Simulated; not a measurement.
# Li6Ag: one candidate of a structure search, part 2 of 2

Aim: relax a trial structure of Li6Ag and see where it ends.

DFT PBE, scalar-relativistic, plane waves, PAW. Earlier steps stand in the parts before.

## (4) Coarse relaxation, continued

The end of the coarse run is made exact in the group found at a tolerance of 0.06 Å and reduced to its primitive cell.

input.yaml reads:

```yaml
crystal:
  lattice:
    - [7.9222113688, 0.0, 0.0]
    - [-3.9611056844, 6.8608362995, 0.0]
    - [0.0, 0.0, 2.8496946953]
  atoms:
    - { symbol: Li, position: [0.0, 0.3249710889, 0.5] }
    - { symbol: Li, position: [0.6750289111, 0.6750289111, 0.5] }
    - { symbol: Li, position: [0.3249710889, 0.0, 0.5] }
    - { symbol: Li, position: [0.0, 0.6750289111, 0.5] }
    - { symbol: Li, position: [0.3249710889, 0.3249710889, 0.5] }
    - { symbol: Li, position: [0.6750289111, 0.0, 0.5] }
    - { symbol: Ag, position: [0.0, 0.0, 0.0] }
basis:
  ecutwfc: 420
kpoints:
  mp_grid: { grid: [3, 3, 6] }
hamiltonian:
  xc: pbe
scf:
  occupations: { method: gaussian, width: 0.1 }
  lower_state_search: "off"
output:
  forces: true
  stress: true
  eigenvalues: true
relax:
  adjacent_minimum: "off"
  f_tol: 0.04
  max_steps: 70
  cell: { stress_tol: 0.4 }
```

Launch:

```sh
$ dft run input.yaml --threads 1 --pin off --max-ram 2048MiB --backend cpu --events-out ev --progress --plain --runs-dir out
```

The log of the run, shortened:

```text
[...]
relax step   2: F+E_penalty+E_count = -8817.61993545 eV  Δ(F+E_penalty+E_count) = -1.200e-8 eV  max|allowed force component| = 1.267e-3 eV/Å  Δτ_max = 0.0000 Å  P = +0.017 GPa  Ω = 154.889 Å³  stress off target by 6.10e-2 GPa  SCF on the basis re-selected at this cell (its energy is not [...]
SCF converged after 3 iterations
Free energy (F): -8817.619935 eV
[...]
E sigma→0 (E₀):  -8817.609581 eV
Entropy (-TS):   -0.020708 eV (-2.958 meV/atom)
Fermi energy:    2.539851 eV
[...]
--- Forces (eV/Å), atoms counted from 1 ---
  atom   1  Li    -0.00063351     0.00109728     0.00000000
  atom   2  Li    -0.00063351    -0.00109728     0.00000000
  atom   3  Li     0.00126702     0.00000000     0.00000000
  atom   4  Li     0.00063351    -0.00109728     0.00000000
  atom   5  Li     0.00063351     0.00109728     0.00000000
[...]
        0.000000       0.000000       0.060986
  P = ⅓ Tr σ = 0.0165 GPa (0.165 kbar)
--- Band table (eV; the first three rows and the last of 12) ---
[... band rows left out ...]
[...]
--- Relaxed structure (1 steps of the walk, 1 accepted, 1 SCFs on fresh bases) ---
  F+E_penalty+E_count = -8817.61993545 eV   max|allowed force component| = 1.267e-3 eV/Å   (the final SCF, on the basis selected at the relaxed cell)
  cell:  # Å, volume = 154.8894 Å³
    - [7.922211368782281, 0.0, 0.0]
    - [-3.9611056843911405, 6.860836299515345, 0.0]
    - [0.0, 0.0, 2.8496946953]
  atoms:
    - { symbol: Li, position: [-2.7755575615628914e-17, 0.3249710889, 0.5] }
    - { symbol: Li, position: [0.6750289111000001, 0.6750289111, 0.5] }
    - { symbol: Li, position: [0.32497108890000004, 0.0, 0.5] }
    - { symbol: Li, position: [-5.551115123125783e-17, 0.6750289111, 0.5] }
    - { symbol: Li, position: [0.32497108890000004, 0.3249710889, 0.5] }
    - { symbol: Li, position: [0.6750289111000001, 0.0, 0.5] }
    - { symbol: Ag, position: [0.0, 0.0, 0.0] }
```

Wall time 6 s (1 thread of Arm Neoverse V1, shared host); peak memory 0.38 GiB.

## (5) Final relaxation

The end of the coarse run is made exact in the group found at a tolerance of 0.06 Å and reduced to its primitive cell.

Changes to input.yaml since step 4:

```diff
@@ -16,3 +16,3 @@
 kpoints:
-  mp_grid: { grid: [3, 3, 6] }
+  mp_grid: { grid: [6, 6, 14] }
 hamiltonian:
@@ -21,3 +21,2 @@
   occupations: { method: gaussian, width: 0.1 }
-  lower_state_search: "off"
 output:
@@ -28,4 +27,4 @@
   adjacent_minimum: "off"
-  f_tol: 0.04
-  max_steps: 70
-  cell: { stress_tol: 0.4 }
+  f_tol: 0.01
+  max_steps: 80
+  cell: { stress_tol: 0.05 }
```

Launch:

```sh
$ dft run input.yaml --threads 1 --pin off --max-ram 2048MiB --backend cpu --events-out ev --progress --plain --runs-dir out
```

The log of the run, shortened:

```text
Warning: RAYON_NUM_THREADS=1 ignored (pool sized by the plan → 1); use --threads N
[...]
[... 4 set-up lines as earlier in the session ...]
[...]
Crystal: 7 atoms, lattice volume = 154.889 Å³
Basis set: ecut = 420 eV, 3015 PW (Γ), exchange–correlation on 108×108×40 points (8 copies of the dense FFT grid, shifted against one another)
Bands: 26, of which v1, the nominal top of the filled ones, is band 19 counted from 1 (18 counted from 0)
[... 1 set-up line as earlier in the session ...]
Space group: P6/mmm (ITA 191), of the structure as read, at distance tolerance 5.4e-5 Å
k-points: 56 of 504
[...]
SCF iter   1: F=—  HF=-8817.774418 eV  |F-HF|=—  |Δ(HF+E_count)|=         —  Δρ=2.25e-3  dr2=1.74e-2  ethr=1.77e-3  ⟨swp⟩=7.4  Hψ=6608  notcnv=0
[...]
  P = ⅓ Tr σ = -0.0049 GPa (-0.049 kbar)
--- Band table (eV; the first three rows and the last of 56) ---
[... band rows left out ...]
[...]
--- Relaxed structure (3 steps of the walk, 3 accepted, 1 SCFs on fresh bases) ---
  F+E_penalty+E_count = -8817.77474832 eV   max|allowed force component| = 1.304e-3 eV/Å   (the final SCF, on the basis selected at the relaxed cell)
  cell:  # Å, volume = 153.2535 Å³
    - [7.907618623227198, 0.0, 0.0]
    - [-3.953809311613599, 6.848198611153681, 0.0]
    - [0.0, 0.0, 2.8300116506414565]
  atoms:
    - { symbol: Li, position: [-2.7755575615628914e-17, 0.3265599976594171, 0.5] }
    - { symbol: Li, position: [0.6734400023405829, 0.6734400023405829, 0.5] }
    - { symbol: Li, position: [0.3265599976594172, 3.612061687622021e-20, 0.5] }
    - { symbol: Li, position: [-5.551115123125783e-17, 0.6734400023405829, 0.5] }
    - { symbol: Li, position: [0.3265599976594171, 0.3265599976594171, 0.5] }
    - { symbol: Li, position: [0.673440002340583, 3.612061687622021e-20, 0.5] }
    - { symbol: Ag, position: [-1.3221063377061568e-20, 3.61206168762202e-20, 0.0] }
```

Wall time 49 s (1 thread of Arm Neoverse V1, shared host); peak memory 0.49 GiB.

Step by step:

| step | energy from step 1 (eV/cell) | largest force component (eV/Å) | pressure (GPa) | volume (Å³) |
| --- | --- | --- | --- | --- |
| 1 | 0.0000 | 0.0319 | -0.12 | 154.89 |
| 2 | -0.0017 | 0.0312 | -0.04 | 153.01 |
| 3 | -0.0025 | 0.0013 | -0.01 | 153.25 |
| 4 | -0.0024 | 0.0013 | 0.00 | 153.25 |

Step 1 is the start. Step 4 repeats the geometry before it on a plane-wave basis chosen anew for that cell, so its energy need not be comparable with the rows above.

|  | before | after | change |
| --- | --- | --- | --- |
| a (Å) | 7.922 | 7.908 | -0.2 % |
| b (Å) | 7.922 | 7.908 | -0.2 % |
| c (Å) | 2.850 | 2.830 | -0.7 % |
| volume (Å³/atom) | 22.13 | 21.89 | -1.1 % |
| shortest distance (Å) | 2.574 | 2.582 | +0.3 % |
| space group (0.01 Å) | P6/mmm | P6/mmm | same |

The run keeps the 24 symmetry operations of the start, so it could not have lowered the symmetry.

## (6) Results

This closing draws on all 2 parts. Changes of volume or cell count from the first structure of part 1.

```
                              quantity                                                                       value
symmetry at the end (tolerance 0.05 Å)                                                space group P6/mmm (No. 191)
                     conventional cell  a = 7.908 Å, b = 7.908 Å, c = 2.830 Å, α = 90.00°, β = 90.00°, γ = 120.00°
                                volume                                                               21.89 Å³/atom
              energy over the elements                                                               +0.13 eV/atom
                       gap on the mesh                                                                none (metal)
```

**Reading.** The space group P6/mmm (No. 191) is kept, and the volume per atom grows by 115.4 % from the first guess. With a positive formation energy it can't be a ground state. No finished test with a distortion of lower symmetry is shown, so the end may be a saddle point.
